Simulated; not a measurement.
**TiO2: interstitial Si**

Aim: put interstitial Si into a supercell of TiO2 (C2/m host), relax it, and see where its spin, its levels and any extra charge sit.

Program: an electronic-structure code. Level of theory: DFT PBE, scalar-relativistic, plane waves, PAW. These are calculated values, not measurements.

## (1) The system as given

Symmetry: C2/m, No. 12, monoclinic system. Conventional cell: a = 12.307 Å, b = 3.767 Å, c = 6.616 Å, α = 90.00°, β = 106.95°, γ = 90.00°. Ti (site symmetry m) has 5 O at 1.78 to 2.03 Å in its first shell of neighbours. Ti (site symmetry m) is surrounded by 6 O at 1.86 to 2.16 Å. Around O (site symmetry m) lie 3 Ti at 1.86 to 2.16 Å. Around O (site symmetry m) lie 3 Ti at 1.94 to 2.03 Å. O (site symmetry m) is surrounded by 2 Ti at 1.78 to 1.87 Å. O (site symmetry m) has 3 Ti at 1.96 to 2.16 Å in its first shell of neighbours.

Structure file:

```xyz
48
Lattice="0.0000 -7.5339 0.0000 -4.2253 -1.8835 -6.3290 8.0819 -1.8835 -6.3290" Properties=species:S:1:pos:R:3 pbc="T T T"
Ti    0.0721   -3.7669   -8.1249
Ti    0.0721   -7.5339   -8.1249
Ti    6.2257   -5.6504   -8.1249
Ti    6.2257   -9.4173   -8.1249
Ti    3.7166   -3.7669   -8.1618
Ti    1.7883   -3.7669   -1.8329
Ti    3.7166   -7.5339   -8.1618
Ti    1.7883   -7.5339   -1.8329
Ti   -2.3690   -1.8835   -4.5331
Ti   -2.3690   -5.6504   -4.5330
Ti    3.7846   -3.7669   -4.5331
Ti    3.7846   -7.5339   -4.5331
Ti    2.0684   -3.7669  -10.8251
Ti    0.1400   -3.7669   -4.4961
Ti    2.0684   -7.5339  -10.8251
Ti    0.1400   -7.5339   -4.4961
O     3.8614   -3.7669  -10.3163
O     1.9330   -3.7669   -3.9874
O     3.8614   -7.5339  -10.3163
O     1.9330   -7.5339   -3.9874
O     2.2650   -1.8835   -1.8569
O     2.2650   -5.6504   -1.8569
O     4.1933   -5.6504   -8.1859
O     4.1933   -9.4173   -8.1859
O    -2.5998   -1.8835   -6.2992
O    -2.5998   -5.6504   -6.2992
O     3.5538   -3.7669   -6.2992
O     3.5538   -7.5339   -6.2992
O     1.9236   -3.7669   -8.6706
O    -0.0047   -3.7669   -2.3416
O     1.9236   -7.5339   -8.6706
O    -0.0047   -7.5339   -2.3416
O     4.1690   -1.8835   -4.1297
O    -1.9846   -3.7669   -4.1297
O     4.1690   -5.6504   -4.1297
O    -1.9846   -7.5339   -4.1297
O     0.3029   -3.7669   -6.3588
O     0.3029   -7.5339   -6.3588
O     6.4565   -5.6504   -6.3588
O     6.4565   -9.4173   -6.3588
O     5.8412   -3.7669   -8.5283
O    -0.3124   -5.6504   -8.5283
O     5.8412   -7.5339   -8.5283
O    -0.3124   -9.4173   -8.5283
O    -0.3367   -1.8835   -4.4721
O    -0.3367   -5.6504   -4.4721
O     1.5916   -5.6504  -10.8010
O     1.5917   -9.4173  -10.8010
```

The runs take a perfect supercell of 48 atoms; the defect goes to fractional position (1.000, 0.667, 0.500).

## (2) The perfect supercell

input.yaml reads:

```yaml
crystal:
  lattice:
    - [0.0, -7.533873, 0.0]
    - [-4.225251, -1.883468, -6.328967]
    - [8.081903, -1.883468, -6.328967]
  atoms:
    - { symbol: Ti, position: [0.17906, 0.837166, 0.446595] }
    - { symbol: Ti, position: [0.67906, 0.837166, 0.446595] }
    - { symbol: Ti, position: [0.42906, 0.337166, 0.946595] }
    - { symbol: Ti, position: [0.92906, 0.337166, 0.946595] }
    - { symbol: Ti, position: [0.1776, 0.544871, 0.74473] }
    - { symbol: Ti, position: [0.4276, 0.044871, 0.24473] }
    - { symbol: Ti, position: [0.6776, 0.544871, 0.74473] }
    - { symbol: Ti, position: [0.9276, 0.044871, 0.24473] }
    - { symbol: Ti, position: [0.07094, 0.662834, 0.053405] }
    - { symbol: Ti, position: [0.570941, 0.662832, 0.053405] }
    - { symbol: Ti, position: [0.32094, 0.162834, 0.553405] }
    - { symbol: Ti, position: [0.82094, 0.162834, 0.553405] }
    - { symbol: Ti, position: [0.0724, 0.955129, 0.75527] }
    - { symbol: Ti, position: [0.3224, 0.455129, 0.25527] }
    - { symbol: Ti, position: [0.5724, 0.955129, 0.75527] }
    - { symbol: Ti, position: [0.8224, 0.455129, 0.25527] }
    - { symbol: O, position: [0.092495, 0.756657, 0.873363] }
    - { symbol: O, position: [0.342495, 0.256657, 0.373363] }
    - { symbol: O, position: [0.592495, 0.756657, 0.873363] }
    - { symbol: O, position: [0.842495, 0.256657, 0.373363] }
    - { symbol: O, position: [0.176651, 0.008628, 0.284768] }
    - { symbol: O, position: [0.676651, 0.008629, 0.284768] }
    - { symbol: O, position: [0.426651, 0.508629, 0.784768] }
    - { symbol: O, position: [0.926651, 0.508629, 0.784767] }
    - { symbol: O, position: [0.001177, 0.864835, 0.130457] }
    - { symbol: O, position: [0.501177, 0.864834, 0.130457] }
    - { symbol: O, position: [0.251177, 0.364834, 0.630457] }
    - { symbol: O, position: [0.751177, 0.364834, 0.630457] }
    - { symbol: O, position: [0.157505, 0.743343, 0.626637] }
    - { symbol: O, position: [0.407505, 0.243342, 0.126637] }
    - { symbol: O, position: [0.657505, 0.743342, 0.626637] }
    - { symbol: O, position: [0.907505, 0.243342, 0.126637] }
    - { symbol: O, position: [0.086875, 0.089738, 0.562762] }
    - { symbol: O, position: [0.336875, 0.589738, 0.062762] }
    - { symbol: O, position: [0.586875, 0.089738, 0.562762] }
    - { symbol: O, position: [0.836875, 0.589739, 0.062761] }
    - { symbol: O, position: [0.248823, 0.635165, 0.369543] }
    - { symbol: O, position: [0.748823, 0.635166, 0.369543] }
    - { symbol: O, position: [0.498823, 0.135165, 0.869543] }
    - { symbol: O, position: [0.998823, 0.135165, 0.869543] }
    - { symbol: O, position: [0.163125, 0.410261, 0.937239] }
    - { symbol: O, position: [0.413125, 0.910261, 0.437239] }
    - { symbol: O, position: [0.663125, 0.410261, 0.937239] }
    - { symbol: O, position: [0.913125, 0.910261, 0.437239] }
    - { symbol: O, position: [0.073349, 0.491372, 0.215232] }
    - { symbol: O, position: [0.573349, 0.491371, 0.215232] }
    - { symbol: O, position: [0.323349, 0.991371, 0.715232] }
    - { symbol: O, position: [0.823349, 0.991371, 0.715233] }
basis:
  ecutwfc: 420
  fft_grid_basis: typed
kpoints:
  mp_grid: { grid: [2, 2, 1] }
hamiltonian:
  xc: pbe
  pseudopotentials: { kind: paw }
scf:
  occupations: { method: gaussian, width: 0.05 }
output:
  forces: true
  stress: false
  eigenvalues: true
  bader: false
  write_density: true
  volumetric_format: npy
```

Command:

```sh
$ dft run input.yaml --threads 4 --pin off --max-ram 10240MiB --backend cpu --events-out ev --progress --plain --runs-dir out
```

Log (excerpt; [...] marks lines left out):

```text
Warning: the atoms were moved onto the symmetric positions of the space group found under crystal.symmetry.tolerance 1.0e-5 (fractional; no operation is sought that the atoms, as they stand in a round, miss by more than twice it, and no atom is moved by as much as it), and the run uses [...]
Warning: RAYON_NUM_THREADS=4 ignored (pool sized by the plan → 4); use --threads N
[...]
Pseudopotentials: kind: paw
Pseudopotential: Ti, paw, valence charge 12, recommended cutoff 420 eV (normal), Ti.paw
Pseudopotential: O, paw, valence charge 6, recommended cutoff 420 eV (normal), O.paw
Functional definition: PBE
[...]
Crystal: 48 atoms, lattice volume = 586.825 Å³
Basis set: ecut = 420 eV, 11453 PW (Γ), exchange–correlation on 108×108×144 points (8 copies of the dense FFT grid, shifted against one another)
[...]
k-points: 4
[...]
SCF iter   1: F=—  HF=-58220.289552 eV  |F-HF|=—  |Δ(HF+E_count)|=         —  Δρ=4.85e-3  dr2=1.22e-1  ethr=1.77e-3  ⟨swp⟩=5.0  Hψ=3608  notcnv=0  defer=16
[...]
SCF iter  11: F=-58220.280924 eV  HF=-58220.280924 eV  |F-HF|=8.16e-9  |Δ(HF+E_count)|=   6.62e-8  Δρ=2.68e-6  dr2=4.89e-8  ethr=2.60e-11  ⟨swp⟩=9.2  Hψ=3381  notcnv=0
[...]
SCF converged after 11 iterations
Free energy (F): -58220.280924 eV
[...]
E sigma→0 (E₀):  -58220.280924 eV
Fermi energy:    7.523029 eV
[...]
--- Forces (eV/Å), atoms counted from 1 ---
  atom   1  Ti     0.04837200    -0.00816123     0.18209425
  atom   2  Ti     0.04837200    -0.00816123     0.18209425
  atom   3  Ti     0.04837200    -0.00816123     0.18209425
  atom   4  Ti     0.04837200    -0.00816123     0.18209425
  atom   5  Ti    -0.01313672     0.01270151     0.06587424
  atom   6  Ti    -0.01313672     0.01270151     0.06587424
  atom   7  Ti    -0.01313672     0.01270151     0.06587424
  atom   8  Ti    -0.01313672     0.01270151     0.06587424
[...]
--- Band table (eV) ---
[...]
```

Run time: 6.5 s. Hardware: 4 threads of Intel Xeon 6975P-C (Granite Rapids), shared host; peak memory 2.7 GiB.

## (3) Relaxing the defect cell

Atoms within 3.2 Å of the site are nudged at random by about 0.03 Å, and the nearest get small starting moments, so that symmetry and spin can break.

Changes to input.yaml since step 2:

```diff
@@ -6,7 +6,7 @@
   atoms:
-    - { symbol: Ti, position: [0.17906, 0.837166, 0.446595] }
-    - { symbol: Ti, position: [0.67906, 0.837166, 0.446595] }
+    - { symbol: Ti, position: [0.1721326395, 0.838410958, 0.451547718], spin: 0.5 }
+    - { symbol: Ti, position: [0.6802122733, 0.8338489424, 0.4460308431] }
     - { symbol: Ti, position: [0.42906, 0.337166, 0.946595] }
     - { symbol: Ti, position: [0.92906, 0.337166, 0.946595] }
-    - { symbol: Ti, position: [0.1776, 0.544871, 0.74473] }
+    - { symbol: Ti, position: [0.1770729348, 0.5440453401, 0.7440676333] }
     - { symbol: Ti, position: [0.4276, 0.044871, 0.24473] }
@@ -29,10 +29,10 @@
     - { symbol: O, position: [0.426651, 0.508629, 0.784768] }
-    - { symbol: O, position: [0.926651, 0.508629, 0.784767] }
+    - { symbol: O, position: [0.929664156, 0.5086960755, 0.7849544283] }
     - { symbol: O, position: [0.001177, 0.864835, 0.130457] }
     - { symbol: O, position: [0.501177, 0.864834, 0.130457] }
-    - { symbol: O, position: [0.251177, 0.364834, 0.630457] }
+    - { symbol: O, position: [0.2540645067, 0.3707688983, 0.6275630775] }
     - { symbol: O, position: [0.751177, 0.364834, 0.630457] }
-    - { symbol: O, position: [0.157505, 0.743343, 0.626637] }
+    - { symbol: O, position: [0.1624082292, 0.7397029865, 0.6284756763], spin: 0.5 }
     - { symbol: O, position: [0.407505, 0.243342, 0.126637] }
-    - { symbol: O, position: [0.657505, 0.743342, 0.626637] }
+    - { symbol: O, position: [0.6568515728, 0.7426999771, 0.6225483876] }
     - { symbol: O, position: [0.907505, 0.243342, 0.126637] }
@@ -42,4 +42,4 @@
     - { symbol: O, position: [0.836875, 0.589739, 0.062761] }
-    - { symbol: O, position: [0.248823, 0.635165, 0.369543] }
-    - { symbol: O, position: [0.748823, 0.635166, 0.369543] }
+    - { symbol: O, position: [0.2528595778, 0.6374319609, 0.3659295476], spin: 0.5 }
+    - { symbol: O, position: [0.7491759133, 0.6355147066, 0.3732529423] }
     - { symbol: O, position: [0.498823, 0.135165, 0.869543] }
@@ -49,3 +49,3 @@
     - { symbol: O, position: [0.663125, 0.410261, 0.937239] }
-    - { symbol: O, position: [0.913125, 0.910261, 0.437239] }
+    - { symbol: O, position: [0.9088058814, 0.9074176171, 0.4351273257], spin: 0.5 }
     - { symbol: O, position: [0.073349, 0.491372, 0.215232] }
@@ -54,2 +54,5 @@
     - { symbol: O, position: [0.823349, 0.991371, 0.715233] }
+    - { symbol: Si, position: [0.9964228736, 0.6697949977, 0.5083717301], spin: 0.5 }
+magnetization:
+  spin_polarized: true
 basis:
@@ -67,5 +70,10 @@
   stress: false
-  eigenvalues: true
+  eigenvalues: false
   bader: false
-  write_density: true
+  write_density: false
   volumetric_format: npy
+  populations: true
+relax:
+  adjacent_minimum: "off"
+  max_steps: 30
+  f_tol: 0.05
```

Command:

```sh
$ dft run input.yaml --threads 4 --pin off --max-ram 10240MiB --backend cpu --events-out ev --progress --plain --runs-dir out
```

Log:

```text
settings of this run that can trade accuracy for cost: output.eigenvalues: false. Do not mix this run's numbers with those of runs without the same settings; the input reference describes each key
Warning: RAYON_NUM_THREADS=4 ignored (pool sized by the plan → 4); use --threads N
Engine: dft, x86_64-unknown-linux-gnu
[... 3 set-up lines as earlier in the session ...]
Pseudopotential: Si, paw, valence charge 4, recommended cutoff 420 eV (normal), Si.paw
[... 1 set-up line as earlier in the session ...]
  parameter kappa = 0.804
  parameter beta = 0.06672455060314922
  exchange = pbe_x(kappa = kappa, mu = beta*pi^2/3)
  correlation = pbe_c(beta = beta)
Crystal: 49 atoms, lattice volume = 586.825 Å³
Basis set: ecut = 420 eV, 11453 PW (Γ), exchange–correlation on 108×108×144 points (8 copies of the dense FFT grid, shifted against one another)
Bands: 245, of which v1, the nominal top of the filled ones, is band 194 counted from 1 (193 counted from 0)
Symmetry: 1 space group operations
Space group: P1 (ITA 1), of the structure as read, at distance tolerance 8.4e-5 Å
Magnetic group: BNS 1.1 (UNI 1), of the structure as read, at distance tolerance 8.4e-5 Å
k-points: 4
Non-local potential: Ti, projectors of the file, l = 0: 3, l = 1: 2, l = 2: 3, l = 3: 1
Non-local potential: O, projectors of the file, l = 0: 2, l = 1: 2, l = 2: 1
Non-local potential: Si, projectors of the file, l = 0: 2, l = 1: 2, l = 2: 2
PAW form: soft (Blöchl's): semilocal exchange-correlation on the pseudo side does not see the compensation charge
PAW one-centre angular grid: Ti, 590 points (default); XC on 64 Gauss nodes
PAW one-centre angular grid: O, 110 points (default); XC on 64 Gauss nodes
PAW one-centre angular grid: Si, 110 points (default); XC on 64 Gauss nodes
Initial density: superposition of atomic densities (chi_scale 0.1, normalization cell, long waves kept (reshape's long-wave potential 0.22 eV rms))
Starting moments: Σ|m| = 2.5 μB on 5 of 49 sites
Initial wavefunctions: pseudopotential atomic-orbital guess
Functional: x = pbe(κ = 0.804, μ = 0.2195149727645171), c = pbe(β = 0.06672455060314922)
SCF iter   1: F=—  HF=-58846.553073 eV  |F-HF|=—  |Δ(HF+E_count)|=         —  Δρ=3.20e-2 (↑3.20e-2 ↓3.12e-2)  dr2=2.73e1  dr2_m=4.65e-1  M=0.523 μB ∫|m|=0.927 μB  β_m=0.30  ethr=3.10e-3  ⟨swp⟩=5.0  Hψ=6738  notcnv=0  defer=23
Mixer restart at iter 1: flushing history
preconditioner: auto → Kerker (q_TF=auto, 2.547 Å⁻¹)  [metal: Δε(μ)=0.020 eV  Ē_g=9.775 eV  σ=0.050 eV  W_gap=0.22  n_scr=158 (ndim 8)  ℏωp=24.7 eV  f_vac=0.035  D(μ)=11.00/eV (n_scr^D=62)]
spin=Collinear: Kerker preconditioning applied to the charge; magnetization (m = ρ↑ − ρ↓) channel mixes plain (no charge-response kernel on spin).
SCF iter   2: F=—  HF=-58846.306191 eV  |F-HF|=—  |Δ(HF+E_count)|=   2.47e-1  Δρ=2.29e-2 (↑2.16e-2 ↓2.29e-2)  dr2=1.39e1  dr2_m=2.83e-1  M=0.378 μB ∫|m|=0.764 μB  β_m=0.54  ethr=3.10e-3  ⟨swp⟩=2.0  Hψ=2323  notcnv=0  defer=343
SCF iter   3: F=—  HF=-58850.362252 eV  |F-HF|=—  |Δ(HF+E_count)|=    4.06e0  Δρ=1.39e-2 (↑1.18e-2 ↓1.39e-2)  dr2=6.89e0  dr2_m=5.22e-2  M=0.096 μB ∫|m|=0.561 μB  β_m=0.58  ethr=3.10e-3  ⟨swp⟩=2.5  Hψ=3270  notcnv=0  defer=343
SCF iter   4: F=—  HF=-58850.209531 eV  |F-HF|=—  |Δ(HF+E_count)|=   1.53e-1  Δρ=6.74e-3 (↑6.12e-3 ↓6.74e-3)  dr2=2.27e0  dr2_m=1.34e-2  M=0.001 μB ∫|m|=0.332 μB  β_m=0.64  ethr=1.78e-3  ⟨swp⟩=2.0  Hψ=2622  notcnv=0  defer=320
SCF iter   5: F=—  HF=-58849.976370 eV  |F-HF|=—  |Δ(HF+E_count)|=   2.33e-1  Δρ=3.95e-3 (↑3.95e-3 ↓3.68e-3)  dr2=8.84e-1  dr2_m=2.88e-3  M=0.008 μB ∫|m|=0.248 μB  β_m=0.71  ethr=5.86e-4  ⟨swp⟩=2.0  Hψ=2802  notcnv=0  defer=320
SCF iter   6: F=—  HF=-58850.071288 eV  |F-HF|=—  |Δ(HF+E_count)|=   9.49e-2  Δρ=2.50e-3 (↑2.50e-3 ↓2.38e-3)  dr2=3.52e-1  dr2_m=5.78e-4  M=0.020 μB ∫|m|=0.174 μB  β_m=0.78  ethr=2.28e-4  ⟨swp⟩=2.0  Hψ=2345  notcnv=0  defer=335
[... 121 lines left out ...]
    - { symbol: O, position: [0.84304996587984, 0.2639255254447528, 0.37544754243211276] }
    - { symbol: O, position: [0.17598827516963625, 0.01488568880837618, 0.28449460081733713] }
    - { symbol: O, position: [0.6721263474398967, 0.02433338813795144, 0.2858079237713799] }
    - { symbol: O, position: [0.426382822328082, 0.5116944790724292, 0.7847409108034813] }
    - { symbol: O, position: [0.9256666521856256, 0.5120126206606044, 0.7883146331987821] }
    - { symbol: O, position: [-0.0026208173429227155, 0.8690752268073921, 0.1302681335406378] }
    - { symbol: O, position: [0.5032960318238755, 0.867415296189305, 0.13150800494802667] }
    - { symbol: O, position: [0.2377699689906504, 0.3813294287645454, 0.614089361914461] }
    - { symbol: O, position: [0.7475613481729766, 0.3568833508735208, 0.6387624037651223] }
    - { symbol: O, position: [0.13154022509983182, 0.7123795679113856, 0.6124738782175375] }
    - { symbol: O, position: [0.4077294802184739, 0.2475653752509077, 0.12592702640735168] }
    - { symbol: O, position: [0.651340138954358, 0.7434752165718761, 0.6255584854823166] }
    - { symbol: O, position: [0.9062165251913726, 0.24682277743013367, 0.12668994012916043] }
    - { symbol: O, position: [0.08709706133600637, 0.08052369991710817, 0.5639488456080894] }
    - { symbol: O, position: [0.3345401395784803, 0.5981135067017349, 0.0649567273417399] }
    - { symbol: O, position: [0.583919781388119, 0.0961841277799062, 0.5658991073822108] }
    - { symbol: O, position: [0.8366403998348815, 0.5930007452978351, 0.061564886609701525] }
    - { symbol: O, position: [0.24229591716170096, 0.6272441878608765, 0.386664489561742] }
    - { symbol: O, position: [0.7384289677051339, 0.6474274871907001, 0.35925070175424656] }
    - { symbol: O, position: [0.495994044823166, 0.13668917708561268, 0.867987124129558] }
    - { symbol: O, position: [0.9967544747974597, 0.14040315544993243, 0.8704034572612706] }
    - { symbol: O, position: [0.1650035807014842, 0.4102540813466554, 0.9378996016702947] }
    - { symbol: O, position: [0.4156203709594342, 0.917308888736452, 0.4357168502523357] }
    - { symbol: O, position: [0.6625594861578603, 0.41006932120348955, 0.9369390344989182] }
    - { symbol: O, position: [0.9121548027709349, 0.9120295690965492, 0.4308996178921129] }
    - { symbol: O, position: [0.07363715452186706, 0.4945695756322481, 0.2139705213205207] }
    - { symbol: O, position: [0.5722846885462685, 0.49071794636922655, 0.21399455516806654] }
    - { symbol: O, position: [0.32197566661396804, 0.9867353863423246, 0.7108969555615339] }
    - { symbol: O, position: [0.8236295107119362, 0.9845741663863875, 0.7143823963027672] }
    - { symbol: Si, position: [1.091910621786286, 0.5418092745581748, 0.5179306203057245] }
--- Löwdin populations: 49 sites ---
  site symbol       q [e]    m [muB]
     0     Ti     10.7036    -0.0000
     1     Ti     10.7057    -0.0000
     2     Ti     10.6844    -0.0000
     3     Ti     10.6766    -0.0000
     4     Ti     10.6820     0.0000
     5     Ti     10.6692     0.0000
     6     Ti     10.6737     0.0000
     7     Ti     10.6668     0.0000
     8     Ti     10.6806     0.0000
     9     Ti     10.6769     0.0000
    10     Ti     10.6810    -0.0000
    11     Ti     10.6975    -0.0000
    12     Ti     10.6746    -0.0000
    13     Ti     10.6673    -0.0000
    14     Ti     10.6652    -0.0000
    15     Ti     10.6654    -0.0000
    16      O      6.6462    -0.0000
    17      O      6.6560     0.0000
    18      O      6.6381    -0.0000
    19      O      6.6479     0.0000
    20      O      6.6363    -0.0000
    21      O      6.6401    -0.0000
    22      O      6.6375    -0.0000
    23      O      6.6588    -0.0000
    24      O      6.5449    -0.0000
    25      O      6.5465    -0.0000
    26      O      6.6720     0.0000
    27      O      6.5325     0.0000
    28      O      6.7071    -0.0000
    29      O      6.6300    -0.0000
    30      O      6.6437    -0.0000
    31      O      6.6385    -0.0000
    32      O      6.7013     0.0000
    33      O      6.7036    -0.0000
    34      O      6.6749     0.0000
    35      O      6.7101    -0.0000
    36      O      6.6786     0.0000
    37      O      6.5282     0.0000
    38      O      6.5475    -0.0000
    39      O      6.5339     0.0000
    40      O      6.6914    -0.0000
    41      O      6.6819    -0.0000
    42      O      6.6947    -0.0000
    43      O      6.6951     0.0000
    44      O      6.6548     0.0000
    45      O      6.6483     0.0000
    46      O      6.6751     0.0000
    47      O      6.6591     0.0000
    48     Si      3.2073     0.0000
  spilling = 0.003524 (of n_electrons = 388.000000)
settings of this run that can trade accuracy for cost: output.eigenvalues: false. Do not mix this run's numbers with those of runs without the same settings; the input reference describes each key
```

It took 3.9 min on 4 threads of Intel Xeon 6975P-C (Granite Rapids), shared host; peak memory 3.2 GiB.

```tsv
step	energy from step 1 (eV)	largest force component (eV/Å)
1	0.000	6.675
2	-1.869	2.469
3	-2.621	0.913
4	-3.213	1.363
5	-3.400	0.466
6	-3.423	0.569
7	-3.621	0.393
8	-3.798	0.538
9	-3.849	1.575
10	-3.987	0.125
11	-3.991	0.088
12	-3.994	0.015
```

(Continued in part 2 of 4.)
